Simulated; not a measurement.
# An interface of InP on Ge

The task, for Ge: strain InP to the base's plane, then build the interface, and read its line-up and energy.

The COD entry's cell or inner coordinates are ideal or old and differ from later refinements, so a difference from it is no clean test against experiment.

Computed with an electronic-structure code (DFT r2SCAN, scalar-relativistic, plane waves, PAW, unless a step's input says otherwise).

3 further runs of the same task are left out: 3 set aside as unsound or not needed.

## Step 1: The starting structure

The structure is cubic, space group Fd-3m (No. 227). Conventional cell: a = 5.675 Å, b = 5.675 Å, c = 5.675 Å, α = 90.00°, β = 90.00°, γ = 90.00°. Ge (site symmetry -43m) has 4 Ge at 2.46 Å in its first shell of neighbours.

As a file:

```
CELL_PARAMETERS angstrom
0.00000 2.83750 2.83750
2.83750 0.00000 2.83750
2.83750 2.83750 0.00000
ATOMIC_POSITIONS crystal
Ge 0.50000 0.50000 0.50000
Ge 0.75000 0.75000 0.75000
```

It is the result of an earlier relaxation at this level (volume 22.85 Å³/atom; gap on the mesh: 0.35 eV).

## Step 2: The film's bulk: InP

Relaxed beforehand at this level: -3185.8690 eV/atom, gap on the mesh 1.03 eV.

Space group F-43m (No. 216). a = 5.907 Å, b = 5.907 Å, c = 5.907 Å, α = 90.00°, β = 90.00°, γ = 90.00°
```
atom  site  symmetry       x       y       z
   P    4b      -43m  0.5000  0.0000  0.0000
  In    4c      -43m  0.2500  0.2500  0.2500
```


## Step 3: The film's bulk on the base's lattice

The (110) plane of InP is fitted to the (110) plane of Ge, a strain of -3.9 % along x and -3.9 % along y; the third vector and the atoms relax.

File input.yaml:

```yaml
crystal:
  lattice:
    - [4.0128347831, 0.0, 0.0]
    - [0.0, 5.6750053739, 0.0]
    - [2.0064173916, 2.8375026869, 2.1914174275]
  atoms:
    - { symbol: P, position: [0.0, 0.5, 0.0] }
    - { symbol: In, position: [0.5, 0.75, 0.0] }
basis:
  ecutwfc: 500
kpoints:
  mp_grid: { grid: [9, 6, 16] }
hamiltonian:
  xc: r2scan
scf:
  occupations: { method: gaussian, width: 0.02 }
output:
  forces: true
  stress: true
  eigenvalues: true
  write_density: true
  write_potential: true
  elf: true
  volumetric_format: npy
relax:
  adjacent_minimum: "off"
  f_tol: 0.01
  max_steps: 50
  cell: { fix: [a, b, gamma], stress_tol: 0.1 }
```

Run with:

```
$ dft run input.yaml --threads 4 --pin off --max-ram 10240MiB --backend cpu --events-out ev --progress --plain --runs-dir out
```

What it wrote:

```text
Warning: crystal.symmetry: narrowed to the stabiliser of the k-point mesh — unitary ops 4 → 1; excluded 3 operations that carry a point of the 9×6×16 mesh (shift [0, 0, 0]) off the mesh (the run samples exactly the mesh kpoints.mp_grid names, as under crystal.symmetry.detect: false, and its converged state has the mesh's symmetry, not the crystal's; ε∞, the Born charges and the force constants of a linear response (`dielectric:` by the response, `phonons.method: dfpt`) are averaged over those of the crystal's operations that the state keeps within a tolerance, where `mesh_tensors`, `unaveraged_element` or `gamma_mean_max_change_ev_ang2` stands beside them; a row that `dielectric.field_direction` solves alone is averaged likewise, with nothing beside; a Γ-centred mesh of equal divisions is mapped onto itself by every operation and keeps the whole group, as does a half-shifted one under kpoints.further_shifts: images)
Warning: RAYON_NUM_THREADS=4 ignored (pool sized by the plan → 4); use --threads N
Engine: dft, aarch64-unknown-linux-gnu
Pseudopotentials: kind: paw
Pseudopotential: P, paw, valence charge 5, recommended cutoff 500 eV (meta_gga), P.paw
Pseudopotential: In, paw, valence charge 13, recommended cutoff 500 eV (meta_gga), In.paw
Functional definition: r2SCAN
  parameter k0 = 0.174
  parameter k1 = 0.065
  parameter a1 = 4.9479
  exchange = r2scan_x(k0 = k0, k1 = k1, a1 = a1)
  correlation = r2scan_c
Crystal: 2 atoms, lattice volume = 49.905 Å³
Basis set: ecut = 500 eV, 1279 PW (Γ), exchange–correlation on 120×180×120 points (64 copies of the dense FFT grid, shifted against one another)
Bands: 13, of which v1, the nominal top of the filled ones, is band 9 counted from 1 (8 counted from 0)
Symmetry: 1 space group operations
k-points: 434 of 864 (time reversal used)
Non-local potential: P, projectors of the file, l = 0: 2, l = 1: 2, l = 2: 2
Non-local potential: In, projectors of the file, l = 0: 2, l = 1: 2, l = 2: 2, l = 3: 2
PAW form: soft (Blöchl's): semilocal exchange-correlation on the pseudo side does not see the compensation charge
PAW frozen core: P, regenerated for the run's functional (the file was generated under x = pbe(κ = 0.804, μ = 0.2195149727645171), c = pbe(β = 0.06672455060314922))
PAW frozen core: In, regenerated for the run's functional (the file was generated under x = pbe(κ = 0.804, μ = 0.2195149727645171), c = pbe(β = 0.06672455060314922))
PAW one-centre angular grid: P, 302 points (default); XC on 160 Gauss nodes
PAW one-centre angular grid: In, 590 points (default); XC on 289 of its mesh's 2783 points in the sphere
Initial density: superposition of atomic densities (neutral atoms: chi_scale 0, normalization atom), corrected by the library's trained network
Initial wavefunctions: pseudopotential atomic-orbital guess
Functional: x = r2scan, c = r2scan; τ floored in thin density (d = 2e-4 eV/Å³)
SCF iter   1: F=—  HF=-6371.619069 eV  |F-HF|=—  |Δ(HF+E_count)|=         —  Δρ=6.83e-3  dr2=1.72e-2  dr2_τ=1.19e-2  ethr=1.77e-3  ⟨swp⟩=6.2  Hψ=39540  notcnv=0
preconditioner: auto → none  [insulator: Δε(μ)=0.997 eV  Ē_g=15.602 eV  σ=0.020 eV  W_gap=1.00  n_scr=14 (ndim 8)  ℏωp=22.3 eV  f_vac=0.017  D(μ)=0.00/eV (n_scr^D=0)  ε∞_Penn≈3.0]
SCF iter   2: F=—  HF=-6371.627745 eV  |F-HF|=—  |Δ(HF+E_count)|=   8.68e-3  Δρ=1.87e-3  dr2=1.89e-3  dr2_τ=1.07e-4  ethr=9.57e-5  ⟨swp⟩=3.0  Hψ=16426  notcnv=0
SCF iter   3: F=—  HF=-6371.627783 eV  |F-HF|=—  |Δ(HF+E_count)|=   3.85e-5  Δρ=1.10e-3  dr2=3.47e-4  dr2_τ=1.08e-5  ethr=1.05e-5  ⟨swp⟩=3.0  Hψ=11152  notcnv=0
SCF iter   4: F=—  HF=-6371.627876 eV  |F-HF|=—  |Δ(HF+E_count)|=   9.29e-5  Δρ=5.16e-4  dr2=8.27e-5  dr2_τ=1.68e-6  ethr=1.93e-6  ⟨swp⟩=1.9  Hψ=6672  notcnv=0
SCF iter   5: F=—  HF=-6371.627887 eV  |F-HF|=—  |Δ(HF+E_count)|=   1.12e-5  Δρ=1.08e-4  dr2=3.41e-6  dr2_τ=8.06e-8  ethr=4.59e-7  ⟨swp⟩=2.2  Hψ=9579  notcnv=0
SCF iter   6: F=-6371.627888 eV  HF=-6371.627888 eV  |F-HF|=1.89e-8  |Δ(HF+E_count)|=   8.03e-7  Δρ=1.60e-5  dr2=8.65e-8  dr2_τ=3.30e-9  ethr=5.56e-10  ⟨swp⟩=11.0  Hψ=51046  notcnv=0
SCF 1 converged in 6 iterations: F = -6371.627888 eV  dr2 = 8.65e-8
  Residual-converged pass: ⟨swp⟩=1.0  Hψ=7403  notcnv=0  max |occ|·‖R‖ = 7.1e-9 eV (tolerance 1.0e-8 eV)  dr2=8.65e-8  dr2_τ=3.30e-9  dr2_onsite=1.21e-8  max |Δocc| = 1.3e-306
relax step   1: F+E_penalty+E_count = -6371.62788805 eV  Δ(F+E_penalty+E_count) = +0.000e0 eV  max|allowed force component| = 7.956e-1 eV/Å  Δτ_max = 0.0000 Å  P = +3.019 GPa  Ω = 49.905 Å³  fix = [a, b, gamma]  reactions: a +9.211, b +4.014 GPa; gamma +0.000 GPa/rad  (6 SCF iters, dr2 threshold 1.00e-7 eV, accepted)
Crystal: 2 atoms, lattice volume = 48.863 Å³
Basis set: ecut = 500 eV, 1271 PW (Γ), exchange–correlation on 120×180×120 points (64 copies of the dense FFT grid, shifted against one another)
Initial density: handed on by an earlier stage of this run
Initial wavefunctions: those handed on with the density
iter 1 solved again at ethr=3.72e-5 eV; its pass at ethr=3.10e-3 eV (dr2=6.69e-3 eV) is discarded
SCF iter   1: F=—  HF=-6371.626954 eV  |F-HF|=—  |Δ(HF+E_count)|=         —  Δρ=4.16e-3  dr2=6.90e-3  dr2_τ=4.58e-2  ethr=3.72e-5  ⟨swp⟩=2.5  Hψ=46277  notcnv=0
preconditioner: auto → none  [insulator: Δε(μ)=0.977 eV  Ē_g=15.594 eV  σ=0.020 eV  W_gap=1.00  n_scr=14 (ndim 8)  ℏωp=22.5 eV  f_vac=0.006  D(μ)=0.00/eV (n_scr^D=0)  ε∞_Penn≈3.1]
SCF iter   2: F=—  HF=-6371.671104 eV  |F-HF|=—  |Δ(HF+E_count)|=   4.42e-2  Δρ=1.61e-3  dr2=1.40e-3  dr2_τ=1.57e-4  ethr=3.72e-5  ⟨swp⟩=3.1  Hψ=13046  notcnv=0
SCF iter   3: F=—  HF=-6371.671117 eV  |F-HF|=—  |Δ(HF+E_count)|=   1.23e-5  Δρ=8.73e-4  dr2=2.26e-4  dr2_τ=7.64e-6  ethr=7.77e-6  ⟨swp⟩=2.9  Hψ=10243  notcnv=0
SCF iter   4: F=—  HF=-6371.671242 eV  |F-HF|=—  |Δ(HF+E_count)|=   1.25e-4  Δρ=1.50e-4  dr2=1.03e-5  dr2_τ=5.13e-7  ethr=1.25e-6  ⟨swp⟩=2.7  Hψ=9635  notcnv=0
SCF iter   5: F=—  HF=-6371.671243 eV  |F-HF|=—  |Δ(HF+E_count)|=   1.20e-6  Δρ=4.53e-5  dr2=1.46e-6  dr2_τ=3.65e-8  ethr=5.73e-8  ⟨swp⟩=2.2  Hψ=9827  notcnv=0
SCF iter   6: F=-6371.671243 eV  HF=-6371.671243 eV  |F-HF|=6.39e-10  |Δ(HF+E_count)|=   2.90e-7  Δρ=1.45e-5  dr2=8.06e-8  dr2_τ=3.44e-9  ethr=1.11e-9  ⟨swp⟩=9.0  Hψ=49689  notcnv=0
SCF 2 converged in 6 iterations: F = -6371.671243 eV  dr2 = 8.06e-8
relax step   2: F+E_penalty+E_count = -6371.67124288 eV  Δ(F+E_penalty+E_count) = -4.335e-2 eV  max|allowed force component| = 4.828e-2 eV/Å  Δτ_max = 0.0403 Å  P = +3.919 GPa  Ω = 48.863 Å³  energy of the carried Pulay correction = +1.018e-4 eV  fix = [a, b, gamma]  reactions: a +6.416, b +4.679 GPa; gamma +0.000 GPa/rad  (6 SCF iters, dr2 threshold 2.00e-7 eV, accepted)
Crystal: 2 atoms, lattice volume = 49.086 Å³
iter 1 solved again at ethr=2.04e-7 eV; its pass at ethr=3.10e-3 eV (dr2=3.67e-5 eV) is discarded
SCF iter   1: F=—  HF=-6371.671147 eV  |F-HF|=—  |Δ(HF+E_count)|=         —  Δρ=2.71e-4  dr2=4.98e-5  dr2_τ=2.16e-4  ethr=2.04e-7  ⟨swp⟩=3.7  Hψ=46267  notcnv=0
preconditioner: auto → none  [insulator: Δε(μ)=0.995 eV  Ē_g=15.564 eV  σ=0.020 eV  W_gap=1.00  n_scr=14 (ndim 8)  ℏωp=22.5 eV  f_vac=0.010  D(μ)=0.00/eV (n_scr^D=0)  ε∞_Penn≈3.1]
SCF iter   2: F=—  HF=-6371.671623 eV  |F-HF|=—  |Δ(HF+E_count)|=   4.76e-4  Δρ=1.56e-4  dr2=1.38e-5  dr2_τ=4.79e-7  ethr=2.04e-7  ⟨swp⟩=2.0  Hψ=10972  notcnv=0
SCF iter   3: F=—  HF=-6371.671623 eV  |F-HF|=—  |Δ(HF+E_count)|=   5.51e-8  Δρ=5.88e-5  dr2=1.31e-6  dr2_τ=7.96e-8  ethr=7.69e-8  ⟨swp⟩=2.1  Hψ=7400  notcnv=0
SCF iter   4: F=-6371.671624 eV  HF=-6371.671623 eV  |F-HF|=7.23e-8  |Δ(HF+E_count)|=   3.06e-7  Δρ=2.09e-5  dr2=1.40e-7  dr2_τ=5.97e-9  ethr=1.11e-9  ⟨swp⟩=8.6  Hψ=47607  notcnv=0
SCF 3 converged in 4 iterations: F = -6371.671624 eV  dr2 = 1.40e-7
  Residual-converged pass: ⟨swp⟩=1.0  Hψ=7383  notcnv=0  max |occ|·‖R‖ = 7.1e-9 eV (tolerance 1.0e-8 eV)  dr2=1.40e-7  dr2_τ=5.97e-9  dr2_onsite=1.75e-8  max |Δocc| = 8.2e-274
relax step   3: F+E_penalty+E_count = -6371.67162357 eV  Δ(F+E_penalty+E_count) = -3.807e-4 eV  max|allowed force component| = 5.724e-3 eV/Å  Δτ_max = 0.0009 Å  P = +3.551 GPa  Ω = 49.086 Å³  energy of the carried Pulay correction = +7.989e-5 eV  fix = [a, b, gamma]  reactions: a +6.412, b +4.376 GPa; gamma +0.000 GPa/rad  (4 SCF iters, dr2 threshold 2.00e-7 eV, accepted)
Crystal: 2 atoms, lattice volume = 49.047 Å³
iter 1 solved again at ethr=3.69e-9 eV; its pass at ethr=3.10e-3 eV (dr2=6.65e-7 eV) is discarded
SCF iter   1: F=—  HF=-6371.671631 eV  |F-HF|=—  |Δ(HF+E_count)|=         —  Δρ=3.38e-5  dr2=9.00e-7  dr2_τ=5.58e-6  ethr=3.69e-9  ⟨swp⟩=3.3  Hψ=44292  notcnv=0
preconditioner: auto → none  [insulator: Δε(μ)=0.995 eV  Ē_g=15.568 eV  σ=0.020 eV  W_gap=1.00  n_scr=14 (ndim 8)  ℏωp=22.5 eV  f_vac=0.009  D(μ)=0.00/eV (n_scr^D=0)  ε∞_Penn≈3.1]
SCF iter   2: F=—  HF=-6371.671644 eV  |F-HF|=—  |Δ(HF+E_count)|=   1.32e-5  Δρ=2.10e-5  dr2=3.33e-7  dr2_τ=6.70e-9  ethr=3.69e-9  ⟨swp⟩=2.0  Hψ=9552  notcnv=0
SCF iter   3: F=-6371.671644 eV  HF=-6371.671644 eV  |F-HF|=1.03e-8  |Δ(HF+E_count)|=   6.81e-8  Δρ=6.67e-6  dr2=2.28e-8  dr2_τ=1.48e-9  ethr=2.47e-10  ⟨swp⟩=10.1  Hψ=47121  notcnv=0
SCF 4 converged in 3 iterations: F = -6371.671644 eV  dr2 = 2.28e-8
  Residual-converged pass: ⟨swp⟩=1.1  Hψ=7479  notcnv=0  max |occ|·‖R‖ = 7.1e-9 eV (tolerance 1.0e-8 eV)  dr2=2.28e-8  dr2_τ=1.48e-9  dr2_onsite=1.31e-9  max |Δocc| = 6.0e-283
relax step   4: F+E_penalty+E_count = -6371.67164403 eV  Δ(F+E_penalty+E_count) = -2.046e-5 eV  max|allowed force component| = 3.238e-4 eV/Å  Δτ_max = 0.0000 Å  P = +3.617 GPa  Ω = 49.047 Å³  energy of the carried Pulay correction = +8.369e-5 eV  fix = [a, b, gamma]  reactions: a +6.426, b +4.431 GPa; gamma +0.000 GPa/rad  (3 SCF iters, dr2 threshold 4.45e-8 eV, accepted)
Initial wavefunctions: pseudopotential atomic-orbital guess (no wavefunctions were taken with the density)
iter 1 solved again at ethr=1.10e-6 eV; its pass at ethr=3.10e-3 eV (dr2=1.98e-4 eV) is discarded
SCF iter   1: F=—  HF=-6371.671569 eV  |F-HF|=—  |Δ(HF+E_count)|=         —  Δρ=1.44e-5  dr2=3.01e-8  dr2_τ=6.40e-8  ethr=1.10e-6  ⟨swp⟩=3.1  Hψ=54162  notcnv=0
eigensolver tolerance schedule: the retry pair's looser diagonalisation over-reported the residual by 6582.45 of it (diagonalisation noise at an unbounded share of the residual, at the tolerance the schedule requests for it); recorded, not acted on — ethr = c·dr2/N_el stays at c = 1.0e-1
preconditioner: auto → none  [insulator: Δε(μ)=0.996 eV  Ē_g=15.568 eV  σ=0.020 eV  W_gap=1.00  n_scr=14 (ndim 8)  ℏωp=22.5 eV  f_vac=0.009  D(μ)=0.00/eV (n_scr^D=0)  ε∞_Penn≈3.1]
SCF iter   2: F=—  HF=-6371.671569 eV  |F-HF|=—  |Δ(HF+E_count)|=   2.78e-7  Δρ=7.53e-6  dr2=5.63e-9  dr2_τ=2.97e-9  ethr=1.67e-10  ⟨swp⟩=3.2  Hψ=12849  notcnv=0
SCF iter   3: F=—  HF=-6371.671569 eV  |F-HF|=—  |Δ(HF+E_count)|=   1.81e-8  Δρ=2.76e-6  dr2=8.90e-10  dr2_τ=3.40e-10  ethr=3.13e-11  ⟨swp⟩=2.0  Hψ=9548  notcnv=0
SCF iter   4: F=-6371.671569 eV  HF=-6371.671569 eV  |F-HF|=4.55e-11  |Δ(HF+E_count)|=   3.32e-9  Δρ=4.33e-7  dr2=4.67e-11  dr2_τ=6.79e-12  ethr=1.00e-12  ⟨swp⟩=6.2  Hψ=36356  notcnv=0
SCF 5 converged in 4 iterations: F = -6371.671569 eV  dr2 = 4.67e-11
relax step   5: F+E_penalty+E_count = -6371.67156890 eV  Δ(F+E_penalty+E_count) = +7.513e-5 eV  max|allowed force component| = 2.918e-4 eV/Å  Δτ_max = 0.0000 Å  P = +3.615 GPa  Ω = 49.047 Å³  fix = [a, b, gamma]  reactions: a +6.425, b +4.430 GPa; gamma +0.000 GPa/rad  stress off target by 9.40e-3 GPa on what of the cell is left free  SCF on the basis re-selected at this cell (its energy is not comparable with the rows above)  (4 SCF iters)
basis re-selected at this cell: Δ(F+E_penalty+E_count) = +7.513e-5 eV, ΔP = -0.002 GPa vs the last step (what re-selecting the basis moved, of the pressure what is left beyond the Pulay correction that the steps carried, after the strain that the cell walked since its last selection, with what the two solves' SCF thresholds leave and, on support functions, any second-order correction that the steps lacked; it is no measure of the basis error at this ecutwfc). This SCF's stress stands 9.40e-3 GPa from its target on what of the cell is left free (relax.cell.stress_tol is 1.00e-1 GPa) and its largest allowed force component is 2.92e-4 eV/Å (relax.f_tol is 1.00e-2 eV/Å): within both
SCF converged after 4 iterations
Free energy (F): -6371.671569 eV
Harris-Foulkes:  -6371.671569 eV  (|F-HF|=4.55e-11)
Internal energy: -6371.671569 eV  (E = F + TS)
E sigma→0 (E₀):  -6371.671569 eV
Fermi energy:    7.854675 eV
--- Per-component energies (eV) ---
  E_band       = -56.699841
  E_kinetic    = 314.238470
  E_local      = -1383.063698  (includes V_loc(G=0)·N_el)
  E_nonlocal   = 401.711705
  E_hartree    = 547.241555
  E_xc         = -259.482505
  E_vxc        = -171.899478  (∫ρ·V_xc dr)
  E_paw        = -4761.399514  (= ΣΔE_a)
  E_vpaw       = -322.407553  (= ΣTr[D̂ρ^β])
  E_aug_tail   = 0.000008  (compensation charges beyond the density's cutoff)
  E_vtau       = 10.237546  (kinetic-family band-sum trace: ∫τ·v_τ [+ j·A + Jᵃ·Aᵃ] dr)
  E_ewald      = -1231.792294
  E_core_change = 0.874704  (= ΣΔE_core)
  E_smearing   = -0.000000  (= −TS)
  E_closure    = -0.000000  (closes the sum)
  Σ components = -6371.671569   (vs F -6371.671569, Δ=0.00e0)
--- Forces (eV/Å), atoms counted from 1 ---
  atom   1  P      0.00000017     0.00029100    -0.00000170
  atom   2  In    -0.00000016    -0.00029250     0.00000170
  max |Σ_I F_I| component: 1.51e-6 eV/Å
--- Stress (GPa, compression-positive) ---
        6.425182      -0.000173      -0.000029
       -0.000173       4.429730      -0.000268
       -0.000029      -0.000268      -0.009392
  P = ⅓ Tr σ = 3.6152 GPa (36.152 kbar)
--- Band table (eV; the first three rows and the last of 434) ---
  k-point 0: bands = ["-7.6138", "-7.6085", "-7.5999", "-7.4309", "-7.4248", "-5.0184", "6.8664", "7.2214", "7.3565", "8.3528", "11.2643", "11.6834", "12.0188"]
  k-point 1: bands = ["-7.6220", "-7.6095", "-7.5931", "-7.4302", "-7.4251", "-4.9012", "5.8332", "6.8605", "7.2885", "9.2801", "11.4059", "11.9508", "12.1066"]
  k-point 2: bands = ["-7.6547", "-7.5972", "-7.5778", "-7.4290", "-7.4251", "-4.5624", "4.4178", "5.9967", "7.0724", "10.3120", "11.8753", "12.3656", "12.4872"]
  k-point 433: bands = ["-7.8098", "-7.5041", "-7.4985", "-7.4691", "-7.3938", "-2.6674", "1.4657", "4.5195", "4.7752", "9.7346", "10.3985", "15.1648", "16.0173"]
--- Relaxed structure (4 steps of the walk, 4 accepted, 1 SCFs on fresh bases) ---
  F+E_penalty+E_count = -6371.67156890 eV   max|allowed force component| = 2.918e-4 eV/Å   (the final SCF, on the basis selected at the relaxed cell)
  cell:  # Å, volume = 49.0470 Å³
    - [4.012834782932739, 2.279292225453919e-11, -3.663853207500312e-5]
    - [3.223354921694254e-11, 5.675005373895607, 7.060807354864483e-6]
    - [2.0063973831534296, 2.837505413457936, 2.1537310670341707]
  atoms:
    - { symbol: P, position: [8.337828758465093e-7, 0.4930567851907385, -1.3516686638961245e-6] }
    - { symbol: In, position: [0.49999916621712415, 0.7569432148092612, 1.3516686638961258e-6] }
```

Run time: 1.9 min. Hardware: 4 threads of Arm Neoverse V1, shared host; peak memory 0.98 GiB.

Relaxation path:

```csv
step,E - E(step 1) (eV/cell),largest force component (eV/Å),pressure (GPa),volume (Å³)
1,0.0000,0.7956,3.02,49.90
2,-0.0434,0.0483,3.92,48.86
3,-0.0437,0.0057,3.55,49.09
4,-0.0438,0.0003,3.62,49.05
5,-0.0437,0.0003,3.62,49.05
```

Step 1 is the start. Step 5 repeats the geometry before it on a plane-wave basis chosen anew for that cell, so its energy need not be comparable with the rows above.

Lengths and angles in the start's conventional setting:

|  | before | after | change |
| --- | --- | --- | --- |
| a (Å) | 4.013 | 4.013 | 0.0 % |
| b (Å) | 4.383 | 4.307 | -1.7 % |
| c (Å) | 5.675 | 5.675 | 0.0 % |
| volume (Å³/atom) | 24.95 | 24.52 | -1.7 % |
| shortest distance (Å) | 2.457 | 2.504 | +1.9 % |
| space group (0.01 Å) | Imm2 | Imm2 | same |

(Part 1 of 3 ends here.)
